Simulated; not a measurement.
# A point defect in SrO: N on an O site, part 2 of 3

A defect calculation: N on an O site in SrO, supercell of 32 sites, in the charges +1, 0, -1.

DFT PBE, scalar-relativistic, plane waves, PAW. The steps go on from the part before.

### Step 5. Changed: structure, preconditioner resta, chi_scale 0.3, spin_polarized left out

Contents of input.yaml:

```yaml
crystal:
  lattice:
    - [5.194904041, -5.194904041, -5.194904041]
    - [-5.194904041, 5.194904041, -5.194904041]
    - [5.194904041, 5.194904041, 5.194904041]
  atoms:
    - { symbol: Sr, position: [0.7471698414, 0.25, 0.4971698414] }
    - { symbol: Sr, position: [0.7471698414, -0.0028301586, 0.75] }
    - { symbol: Sr, position: [0.5, 0.5, 0.5] }
    - { symbol: Sr, position: [0.75, 0.75, 0.0] }
    - { symbol: Sr, position: [0.5, 0.25, 0.75] }
    - { symbol: Sr, position: [0.75, 0.5, 0.25] }
    - { symbol: Sr, position: [0.5, 0.0, 0.0] }
    - { symbol: Sr, position: [0.25, 0.75, 0.5] }
    - { symbol: Sr, position: [0.2528301586, 0.5028301586, 0.75] }
    - { symbol: Sr, position: [0.5, 0.75, 0.25] }
    - { symbol: Sr, position: [0.0, -0.0028301586, 0.4971698414] }
    - { symbol: Sr, position: [0.2528301586, 0.25, 0.0028301586] }
    - { symbol: Sr, position: [0.25, 0.0, 0.25] }
    - { symbol: Sr, position: [0.0, 0.75, 0.75] }
    - { symbol: Sr, position: [0.0, 0.5028301586, 0.0028301586] }
    - { symbol: Sr, position: [0.0, 0.25, 0.25] }
    - { symbol: "N", position: [0.0, 0.25, 0.75] }
    - { symbol: O, position: [0.0, -0.000950766, 0.000950766] }
    - { symbol: O, position: [0.749049234, 0.500950766, 0.75] }
    - { symbol: O, position: [0.0, 0.75, 0.25] }
    - { symbol: O, position: [0.749049234, 0.25, 0.000950766] }
    - { symbol: O, position: [0.0, 0.500950766, 0.499049234] }
    - { symbol: O, position: [0.749049234, -0.000950766, 0.248098468] }
    - { symbol: O, position: [0.5, 0.75, 0.75] }
    - { symbol: O, position: [0.501901532, 0.500950766, 0.000950766] }
    - { symbol: O, position: [0.749049234, 0.748098468, 0.499049234] }
    - { symbol: O, position: [0.250950766, -0.000950766, 0.75] }
    - { symbol: O, position: [0.5, 0.25, 0.25] }
    - { symbol: O, position: [0.498098468, -0.000950766, 0.499049234] }
    - { symbol: O, position: [0.250950766, 0.751901532, 0.000950766] }
    - { symbol: O, position: [0.250950766, 0.500950766, 0.251901532] }
    - { symbol: O, position: [0.250950766, 0.25, 0.499049234] }
  host:
    lattice:
      - [0.0, 2.5974520205, 2.5974520205]
      - [2.5974520205, 0.0, 2.5974520205]
      - [2.5974520205, 2.5974520205, 0.0]
    atoms:
      - { symbol: Sr, position: [0.5, 0.5, 0.5] }
      - { symbol: O, position: [0.0, 0.0, 0.0] }
basis:
  ecutwfc: 420
  xc_grid: 2
kpoints:
  mp_grid: { grid: [2, 2, 2], shift: [0.5, 0.5, 0.5] }
hamiltonian:
  xc: pbe
scf:
  occupations: { method: gaussian, width: 0.01 }
  mixing: { preconditioner: resta }
  initial_density: { chi_scale: 0.3 }
output:
  forces: true
  eigenvalues: true
```

Command:

```sh
$ dft run input.yaml --threads 4 --pin off --max-ram 6144MiB --backend cpu --events-out ev --progress --plain --runs-dir out
```

Output:

```text
Warning: RAYON_NUM_THREADS=4 ignored (pool sized by the plan → 4); use --threads N
Engine: dft, aarch64-unknown-linux-gnu
Pseudopotentials: kind: paw
Pseudopotential: Sr, paw, valence charge 10, recommended cutoff 420 eV (normal), Sr.paw
Pseudopotential: N, paw, valence charge 5, recommended cutoff 420 eV (normal), N.paw
Pseudopotential: O, paw, valence charge 6, recommended cutoff 420 eV (normal), O.paw
Functional definition: PBE
  parameter kappa = 0.804
  parameter beta = 0.06672455060314922
  exchange = pbe_x(kappa = kappa, mu = beta*pi^2/3)
  correlation = pbe_c(beta = beta)
Crystal: 32 atoms, lattice volume = 560.780 Å³
Basis set: ecut = 420 eV, 10889 PW (Γ), exchange–correlation on 128×128×128 points (8 copies of the dense FFT grid, shifted against one another)
Bands: 160, of which v1, the nominal top of the filled ones, is band 128 counted from 1 (127 counted from 0)
Symmetry: 48 space group operations
Space group: Im-3m (ITA 229), of the structure as read, at distance tolerance 8.2e-5 Å
k-points: 2 of 8
Non-local potential: Sr, projectors of the file, l = 0: 3, l = 1: 2, l = 2: 2
Non-local potential: N, projectors of the file, l = 0: 2, l = 1: 2, l = 2: 1
Non-local potential: O, projectors of the file, l = 0: 2, l = 1: 2, l = 2: 1
PAW form: soft (Blöchl's): semilocal exchange-correlation on the pseudo side does not see the compensation charge
PAW one-centre angular grid: Sr, 110 points (default); XC on 64 Gauss nodes
PAW one-centre angular grid: N, 110 points (default); XC on 64 Gauss nodes
PAW one-centre angular grid: O, 110 points (default); XC on 64 Gauss nodes
Initial density: superposition of atomic densities (chi_scale 0.3, normalization cell, long waves kept (reshape's long-wave potential 0.25 eV rms))
Initial wavefunctions: pseudopotential atomic-orbital guess
Functional: x = pbe(κ = 0.804, μ = 0.2195149727645171), c = pbe(β = 0.06672455060314922)
SCF iter   1: F=—  HF=-66150.707626 eV  |F-HF|=—  |Δ(HF+E_count)|=         —  Δρ=5.82e-1  dr2=2.65e3  ethr=3.10e-3  ⟨swp⟩=16.0  Hψ=2368  notcnv=0  defer=15
preconditioner: resta → Resta (q_TF=auto, 2.392 Å⁻¹)  ε∞=10.8, the Penn estimate 10.778320685554915  [insulator: Δε(μ)=0.178 eV  Ē_g=5.651 eV  σ=0.010 eV  W_gap=0.67  ℏωp=17.7 eV]
SCF iter   2: F=—  HF=-65701.860555 eV  |F-HF|=—  |Δ(HF+E_count)|=    4.49e2  Δρ=2.40e-1  dr2=2.30e2  ethr=3.10e-3  ⟨swp⟩=15.5  Hψ=1990  notcnv=0  defer=52
SCF iter   3: F=—  HF=-65649.227143 eV  |F-HF|=—  |Δ(HF+E_count)|=    5.26e1  Δρ=4.63e-2  dr2=1.14e1  ethr=3.10e-3  ⟨swp⟩=6.0  Hψ=717  notcnv=0  defer=26
automatic band count: iteration 3 solves 148 bands in place of 160: the levels show a gap, and the empty bands left out lie too high to hold charge; the band table lists the bands solved (type scf.n_extra_bands for more)
SCF iter   4: F=—  HF=-65647.566098 eV  |F-HF|=—  |Δ(HF+E_count)|=    1.66e0  Δρ=1.73e-2  dr2=2.69e0  ethr=3.10e-3  ⟨swp⟩=4.5  Hψ=603  notcnv=0  defer=26
SCF iter   5: F=—  HF=-65647.277017 eV  |F-HF|=—  |Δ(HF+E_count)|=   2.89e-1  Δρ=8.89e-3  dr2=4.81e-1  ethr=1.05e-3  ⟨swp⟩=3.0  Hψ=557  notcnv=0  defer=26
SCF iter   6: F=—  HF=-65647.274833 eV  |F-HF|=—  |Δ(HF+E_count)|=   2.18e-3  Δρ=5.13e-3  dr2=1.90e-1  ethr=1.89e-4  ⟨swp⟩=4.5  Hψ=476  notcnv=0  defer=26
SCF iter   7: F=—  HF=-65647.274811 eV  |F-HF|=—  |Δ(HF+E_count)|=   2.20e-5  Δρ=2.07e-3  dr2=3.40e-2  ethr=7.45e-5  ⟨swp⟩=4.0  Hψ=387  notcnv=0  defer=26
SCF iter   8: F=—  HF=-65647.275695 eV  |F-HF|=—  |Δ(HF+E_count)|=   8.84e-4  Δρ=1.02e-3  dr2=6.63e-3  ethr=1.33e-5  ⟨swp⟩=5.0  Hψ=402  notcnv=0  defer=27
SCF iter   9: F=—  HF=-65647.275346 eV  |F-HF|=—  |Δ(HF+E_count)|=   3.49e-4  Δρ=2.02e-4  dr2=3.29e-4  ethr=2.60e-6  ⟨swp⟩=2.0  Hψ=456  notcnv=0  defer=26
SCF iter  10: F=—  HF=-65647.275566 eV  |F-HF|=—  |Δ(HF+E_count)|=   2.20e-4  Δρ=7.00e-5  dr2=4.29e-5  ethr=1.29e-7  ⟨swp⟩=3.5  Hψ=527  notcnv=0  defer=26
SCF iter  11: F=—  HF=-65647.273907 eV  |F-HF|=—  |Δ(HF+E_count)|=   1.66e-3  Δρ=9.93e-6  dr2=8.79e-7  ethr=1.68e-8  ⟨swp⟩=2.0  Hψ=368  notcnv=0  defer=26
SCF iter  12: F=-65647.273908 eV  HF=-65647.273908 eV  |F-HF|=9.76e-9  |Δ(HF+E_count)|=   1.93e-7  Δρ=2.48e-6  dr2=5.79e-8  ethr=3.92e-11  ⟨swp⟩=21.5  Hψ=2243  notcnv=0
SCF 1 converged in 12 iterations: F = -65647.273908 eV  dr2 = 5.79e-8
SCF converged after 12 iterations
Free energy (F): -65647.273908 eV
Harris-Foulkes:  -65647.273908 eV  (|F-HF|=9.76e-9)
Internal energy: -65647.266194 eV  (E = F + TS)
E sigma→0 (E₀):  -65647.270051 eV
Entropy (-TS):   -0.007713 eV (-0.241 meV/atom)
Fermi energy:    8.120679 eV
--- Per-component energies (eV) ---
  E_band       = -1015.391300
  E_kinetic    = 6708.366563
  E_local      = -13918.713555  (includes V_loc(G=0)·N_el)
  E_nonlocal   = 3999.501900
  E_hartree    = 3756.502224
  E_xc         = -3970.895431
  E_vxc        = -4121.588041  (∫ρ·V_xc dr)
  E_paw        = -45605.218932  (= ΣΔE_a)
  E_vpaw       = -1196.003557  (= ΣTr[D̂ρ^β])
  E_aug_tail   = 0.035603  (compensation charges beyond the density's cutoff)
  E_ewald      = -16616.844567
  E_smearing   = -0.007713  (= −TS)
  E_closure    = 0.000000  (closes the sum)
  Σ components = -65647.273908   (vs F -65647.273908, Δ=0.00e0)
--- Forces (eV/Å), atoms counted from 1 ---
  atom   1  Sr     0.05173992    -0.00000000    -0.00000000
  atom   2  Sr     0.00000000     0.00000000    -0.05173992
  atom   3  Sr    -0.00000000     0.00000000     0.00000000
  atom   4  Sr     0.00000000    -0.00000000     0.00000000
  atom   5  Sr    -0.00000000     0.00000000     0.00000000
  atom   6  Sr    -0.00000000    -0.00000000     0.00000000
  atom   7  Sr     0.00000000     0.00000000    -0.00000000
  atom   8  Sr     0.00000000     0.00000000     0.00000000
  atom   9  Sr     0.00000000     0.00000000     0.05173992
  atom  10  Sr    -0.00000000     0.00000000     0.00000000
  atom  11  Sr     0.00000000     0.05173992     0.00000000
  atom  12  Sr    -0.05173992     0.00000000     0.00000000
  atom  13  Sr     0.00000000     0.00000000     0.00000000
  atom  14  Sr    -0.00000000     0.00000000    -0.00000000
  atom  15  Sr    -0.00000000    -0.05173992    -0.00000000
  atom  16  Sr    -0.00000000     0.00000000    -0.00000000
  atom  17  N      0.00000000    -0.00000000    -0.00000000
  atom  18  O      0.00993627     0.00000000     0.00993627
  atom  19  O     -0.00993627     0.00993627    -0.00000000
  atom  20  O      0.00000000    -0.00000000    -0.00000000
  atom  21  O     -0.00000000     0.00993627     0.00993627
  atom  22  O     -0.00993627    -0.00000000    -0.00993627
  atom  23  O     -0.00993627    -0.00993627     0.00000000
  atom  24  O      0.00000000    -0.00000000    -0.00000000
  atom  25  O      0.00993627     0.00000000    -0.00993627
  atom  26  O      0.00000000    -0.00993627     0.00993627
  atom  27  O      0.00993627    -0.00993627    -0.00000000
  atom  28  O      0.00000000    -0.00000000     0.00000000
  atom  29  O     -0.00993627    -0.00000000     0.00993627
  atom  30  O     -0.00000000     0.00993627    -0.00993627
  atom  31  O      0.00993627     0.00993627     0.00000000
  atom  32  O      0.00000000    -0.00993627    -0.00993627
  max |Σ_I F_I| component: 3.99e-17 eV/Å
--- Band table (eV) ---
  k-point 0: bands = ["-24.7451", "-24.7451", "-24.7451", "-24.7041", "-24.6813", "-24.6813", "-24.6813", "-24.6627", "-24.6627", "-24.6627", "-24.6354", "-24.6188", "-24.6188", "-24.6188", "-24.6126", "-24.6126", "-8.5272", "-8.5272", "-8.5272", "-8.4137", "-8.4137", "-8.3923", "-8.3923", "-8.3923", "-8.3637", "-8.3637", "-8.3637", "-8.3528", "-8.3129", "-8.3129", "-8.3129", "-7.3629", "-6.8792", "-6.8792", "-6.8790", "-6.8790", "-6.8790", "-6.8764", "-6.8764", "-6.8764", "-6.8438", "-6.8332", "-6.8332", "-6.8332", "-6.6944", "-6.6772", "-6.6772", "-6.6772", "-6.6697", "-6.6697", "-6.6617", "-6.6617", "-6.6617", "-6.6478", "-6.6478", "-6.6478", "-6.5043", "-6.5043", "-6.5043", "-6.5016", "-6.5016", "-6.4832", "-6.4832", "-6.4832", "-5.9220", "-5.9220", "-5.9220", "-5.8756", "-5.8756", "-5.8756", "-5.8726", "-5.8726", "-5.8726", "-5.8555", "-5.8555", "-5.7362", "-5.7214", "-5.7214", "-5.7214", "-2.3847", "6.3329", "6.3329", "6.3329", "6.3610", "6.3610", "6.3610", "6.3691", "6.3745", "6.3745", "6.4232", "6.4232", "6.4232", "6.4470", "6.5417", "6.5417", "6.5417", "6.8251", "6.8436", "6.8436", "6.8436", "6.8874", "6.8874", "6.8874", "6.9043", "6.9043", "6.9126", "6.9126", "6.9126", "6.9302", "6.9302", "6.9388", "6.9388", "6.9388", "7.0235", "7.0235", "7.0235", "7.0336", "7.0356", "7.0356", "7.0356", "7.0563", "7.0563", "7.0571", "7.0571", "7.0571", "7.8834", "7.8834", "7.8834", "12.5810", "12.5810", "12.5858", "12.5897", "12.5897", "12.5897", "12.6262", "12.6262", "12.6262", "12.6626", "12.6626", "12.6626", "13.5359", "13.5359", "13.5359", "13.5523", "13.6501", "13.6501", "13.6501", "13.8071"]
  k-point 1: bands = ["-24.7741", "-24.7214", "-24.7127", "-24.7127", "-24.6964", "-24.6742", "-24.6710", "-24.6710", "-24.6704", "-24.6700", "-24.6418", "-24.6216", "-24.6216", "-24.6147", "-24.6095", "-24.6051", "-8.7728", "-8.7048", "-8.7048", "-8.7043", "-8.4921", "-8.3381", "-8.3352", "-8.3352", "-8.3298", "-8.3296", "-8.3296", "-8.2217", "-7.9262", "-7.8085", "-7.8016", "-7.2614", "-7.2614", "-7.1647", "-7.0154", "-7.0133", "-7.0133", "-6.9984", "-6.8761", "-6.8761", "-6.7787", "-6.7621", "-6.7621", "-6.7345", "-6.7345", "-6.7178", "-6.7019", "-6.6940", "-6.6910", "-6.6910", "-6.6811", "-6.6618", "-6.6605", "-6.6605", "-6.5722", "-6.5472", "-6.5472", "-6.5431", "-6.5375", "-6.5375", "-6.5352", "-6.5269", "-6.5029", "-6.5029", "-6.4636", "-6.2380", "-6.2004", "-6.0645", "-5.8194", "-5.7696", "-5.7696", "-5.7632", "-5.7534", "-5.7419", "-5.7419", "-5.6476", "-5.4537", "-5.4537", "-5.4525", "-2.3489", "5.7705", "5.7705", "5.7909", "5.7966", "6.1910", "6.2024", "6.2024", "6.2344", "6.2965", "6.3139", "6.3139", "6.3454", "6.6043", "6.6043", "6.6156", "6.6164", "6.6791", "6.7347", "6.7759", "6.8233", "6.8233", "6.8280", "6.8328", "6.8650", "6.8650", "6.9266", "6.9302", "6.9589", "6.9655", "6.9655", "7.0192", "7.0713", "7.0713", "7.1614", "7.1691", "7.2212", "7.2212", "7.3026", "7.3026", "7.3502", "7.3594", "7.4232", "7.4232", "7.5281", "7.5281", "7.8652", "8.1176", "8.1176", "11.2125", "11.7236", "11.7236", "12.2272", "12.6425", "12.6535", "12.6535", "12.6947", "13.1341", "13.6775", "13.7150", "13.7232", "13.7232", "13.8835", "13.9207", "13.9207", "13.9282", "13.9305", "13.9451", "13.9451"]
```

It took 13 s on 4 threads of Arm Neoverse N1, shared host; peak memory 1.2 GiB.

| run | ending | energy change | gap (eV) | abs. moment (μB) | force (eV/Å) | cycles | time |
| --- | --- | --- | --- | --- | --- | --- | --- |
| step 3 | converged | 0 | 0.00 | 1.05 | 0.00 | - | 79 s |
| variant | converged | +5.2 meV/atom | 0.00 | 0.00 | 0.05 | 12 | 13 s |


### Step 6. Charge state -1


Contents of input.yaml:

```yaml
crystal:
  lattice:
    - [5.194904041, -5.194904041, -5.194904041]
    - [-5.194904041, 5.194904041, -5.194904041]
    - [5.194904041, 5.194904041, 5.194904041]
  atoms:
    - { symbol: Sr, position: [0.7471698414, 0.25, 0.4971698414] }
    - { symbol: Sr, position: [0.7471698414, -0.0028301586, 0.75] }
    - { symbol: Sr, position: [0.5, 0.5, 0.5] }
    - { symbol: Sr, position: [0.75, 0.75, 0.0] }
    - { symbol: Sr, position: [0.5, 0.25, 0.75] }
    - { symbol: Sr, position: [0.75, 0.5, 0.25] }
    - { symbol: Sr, position: [0.5, 0.0, 0.0] }
    - { symbol: Sr, position: [0.25, 0.75, 0.5] }
    - { symbol: Sr, position: [0.2528301586, 0.5028301586, 0.75] }
    - { symbol: Sr, position: [0.5, 0.75, 0.25] }
    - { symbol: Sr, position: [0.0, -0.0028301586, 0.4971698414] }
    - { symbol: Sr, position: [0.2528301586, 0.25, 0.0028301586] }
    - { symbol: Sr, position: [0.25, 0.0, 0.25] }
    - { symbol: Sr, position: [0.0, 0.75, 0.75] }
    - { symbol: Sr, position: [0.0, 0.5028301586, 0.0028301586] }
    - { symbol: Sr, position: [0.0, 0.25, 0.25] }
    - { symbol: "N", position: [0.0, 0.25, 0.75] }
    - { symbol: O, position: [0.0, -0.000950766, 0.000950766] }
    - { symbol: O, position: [0.749049234, 0.500950766, 0.75] }
    - { symbol: O, position: [0.0, 0.75, 0.25] }
    - { symbol: O, position: [0.749049234, 0.25, 0.000950766] }
    - { symbol: O, position: [0.0, 0.500950766, 0.499049234] }
    - { symbol: O, position: [0.749049234, -0.000950766, 0.248098468] }
    - { symbol: O, position: [0.5, 0.75, 0.75] }
    - { symbol: O, position: [0.501901532, 0.500950766, 0.000950766] }
    - { symbol: O, position: [0.749049234, 0.748098468, 0.499049234] }
    - { symbol: O, position: [0.250950766, -0.000950766, 0.75] }
    - { symbol: O, position: [0.5, 0.25, 0.25] }
    - { symbol: O, position: [0.498098468, -0.000950766, 0.499049234] }
    - { symbol: O, position: [0.250950766, 0.751901532, 0.000950766] }
    - { symbol: O, position: [0.250950766, 0.500950766, 0.251901532] }
    - { symbol: O, position: [0.250950766, 0.25, 0.499049234] }
  host:
    lattice:
      - [0.0, 2.5974520205, 2.5974520205]
      - [2.5974520205, 0.0, 2.5974520205]
      - [2.5974520205, 2.5974520205, 0.0]
    atoms:
      - { symbol: Sr, position: [0.5, 0.5, 0.5] }
      - { symbol: O, position: [0.0, 0.0, 0.0] }
total_charge: -1
basis:
  ecutwfc: 420
  xc_grid: 2
kpoints:
  mp_grid: { grid: [2, 2, 2], shift: [0.5, 0.5, 0.5] }
hamiltonian:
  xc: pbe
scf:
  occupations: { method: gaussian, width: 0.01 }
output:
  forces: true
  stress: false
  eigenvalues: true
  charged_corrections:
    defect_position: [0.0, 0.25, 0.75]
    epsilon: [[20.9683, 0.0, 0.0], [0.0, 20.9683, 0.0], [0.0, 0.0, 20.9683]]
  write_density: true
  write_potential: true
  elf: true
  volumetric_format: npy
relax:
  adjacent_minimum: "off"
  f_tol: 0.025
  max_steps: 45
```

Command:

```sh
$ dft run input.yaml --threads 4 --pin off --max-ram 6144MiB --backend cpu --events-out ev --progress --plain --runs-dir out
```

Output (excerpt; [...] marks lines left out):

```text
Warning: RAYON_NUM_THREADS=4 ignored (pool sized by the plan → 4); use --threads N
[...]
Pseudopotentials: kind: paw
Pseudopotential: Sr, paw, valence charge 10, recommended cutoff 420 eV (normal), Sr.paw
Pseudopotential: N, paw, valence charge 5, recommended cutoff 420 eV (normal), N.paw
Pseudopotential: O, paw, valence charge 6, recommended cutoff 420 eV (normal), O.paw
Functional definition: PBE
[...]
Crystal: 32 atoms, lattice volume = 560.780 Å³
[...]
relax step   4: F+E_penalty+E_count = -65638.70365969 eV  Δ(F+E_penalty+E_count) = -5.811e-4 eV  max|allowed force component| = 1.175e-3 eV/Å  Δτ_max = 0.0033 Å  (6 SCF iters, accepted)
SCF converged after 6 iterations
Free energy (F): -65638.703660 eV
[...]
E sigma→0 (E₀):  -65638.703660 eV
Fermi energy:    10.104525 eV
[...]
--- Forces (eV/Å), atoms counted from 1 ---
  atom   1  Sr     0.00117527    -0.00000000    -0.00000000
  atom   2  Sr     0.00000000    -0.00000000    -0.00117527
```

### Step 7. The log goes on: N on a O site (a), charge -1, atoms relaxed at the host's cell

The log, continued (excerpt; [...] marks lines left out):

```text
  atom   3  Sr    -0.00000000     0.00000000    -0.00000000
  atom   4  Sr    -0.00000000    -0.00000000     0.00000000
  atom   5  Sr     0.00000000    -0.00000000    -0.00000000
  atom   6  Sr    -0.00000000     0.00000000    -0.00000000
  atom   7  Sr     0.00000000    -0.00000000     0.00000000
  atom   8  Sr    -0.00000000     0.00000000     0.00000000
  atom   9  Sr     0.00000000     0.00000000     0.00117527
[...]
    - { symbol: O, position: [0.4999999999999999, 0.24999999999999992, 0.24999999999999997] }
    - { symbol: O, position: [0.49514518623573534, -0.002427406882132368, 0.4975725931178676] }
    - { symbol: O, position: [0.2524274068821323, 0.7548548137642646, 0.0024274068821323602] }
    - { symbol: O, position: [0.2524274068821323, 0.5024274068821324, 0.2548548137642646] }
    - { symbol: O, position: [0.2524274068821322, 0.24999999999999997, 0.49757259311786756] }
```

It took 41 s on 4 threads of Arm Neoverse N1, shared host; peak memory 1.2 GiB.

Step by step:

| step | energy from step 1 (eV/cell) | largest force component (eV/Å) |
| --- | --- | --- |
| 1 | 0.0000 | 0.8731 |
| 2x | 0.8861 | 2.2089 |
| 3 | -0.2021 | 0.0480 |
| 4 | -0.2027 | 0.0012 |

Step 1 is the start. 1 step was tried and not accepted (marked x).

The largest move, 0.06 Å, is shared by several atoms, Sr2 among them.

For the maps the cell is shifted so that the defect's site lies at its middle.

Density in a lattice plane of the grid's cell (edges 9.00 and 9.00 Å, at 0.494 of the third edge), which holds Sr and N and O.

Ten even steps from ' ' (0.03 e/Å³) to '@' (7.14 e/Å³):
```
--..                ::----..                ..==
                    ....                        
            ....                    ....        
          --**--                ..------..      
        ::%%@@--                --::::--..      
        ::==--                  ::----..        
                                ....            
....                                            
----..                ::--::..              ..--
::--..              ..====::                ::--
--..                ..--::..                ::--
                                              ..
            ....                                
        ..------..                ::++--..      
        ::--::--..              ..##@@==        
        ::----..                ..==--..        
          ..                                    
..                      ....                    
**--..              ..------..                --
@@==                --::::--..              ::%%
```
Columns run along the first of these edges and rows up along the second, over one cell in 24 and 20 even steps from the bottom left corner. Atoms in the plane (fractional): Sr at (0.24, 0.26), Sr at (0.99, 0.51), Sr at (0.74, 0.75), Sr at (0.49, 0.01), N at (0.49, 0.51), O at (0.24, 0.76), O at (0.99, 0.01), O at (0.74, 0.25).

ELF in the same plane.

Values, 12 rows by 12 columns:
```
0.77 0.22 0.04 0.27 0.08 0.80 0.83 0.11 0.02 0.06 0.10 0.71
0.13 0.04 0.56 0.81 0.63 0.07 0.03 0.03 0.49 0.85 0.70 0.08
0.03 0.32 0.81 0.43 0.74 0.09 0.05 0.11 0.85 0.11 0.79 0.03
0.05 0.09 0.71 0.75 0.14 0.09 0.47 0.13 0.80 0.85 0.11 0.03
0.85 0.74 0.08 0.10 0.09 0.66 0.82 0.68 0.11 0.04 0.03 0.49
0.08 0.82 0.03 0.05 0.52 0.82 0.22 0.80 0.30 0.04 0.11 0.83
0.83 0.11 0.03 0.08 0.15 0.74 0.81 0.40 0.04 0.20 0.10 0.80
0.03 0.03 0.50 0.85 0.75 0.14 0.32 0.04 0.46 0.82 0.64 0.06
0.03 0.09 0.83 0.10 0.84 0.03 0.04 0.24 0.82 0.39 0.76 0.12
0.26 0.09 0.78 0.81 0.10 0.03 0.08 0.10 0.71 0.78 0.27 0.04
0.81 0.63 0.07 0.03 0.03 0.49 0.84 0.74 0.08 0.14 0.04 0.53
0.36 0.75 0.11 0.02 0.07 0.84 0.09 0.82 0.03 0.02 0.30 0.81
```
Columns run along the first of these edges and rows up along the second, over one cell in 12 and 12 even steps from the bottom left corner. Atoms in the plane (fractional): Sr at (0.24, 0.26), Sr at (0.99, 0.51), Sr at (0.74, 0.75), Sr at (0.49, 0.01), N at (0.49, 0.51), O at (0.24, 0.76), O at (0.99, 0.01), O at (0.74, 0.25).

Both are smooth fields of the valence electrons: close to the nuclei they are not physical.

Outside the cores ELF peaks at 0.83 in the shell around N, 0.7 Å from N; 0.83 in the shell around O, 0.6 Å from O.

[end of part 2 of 3]
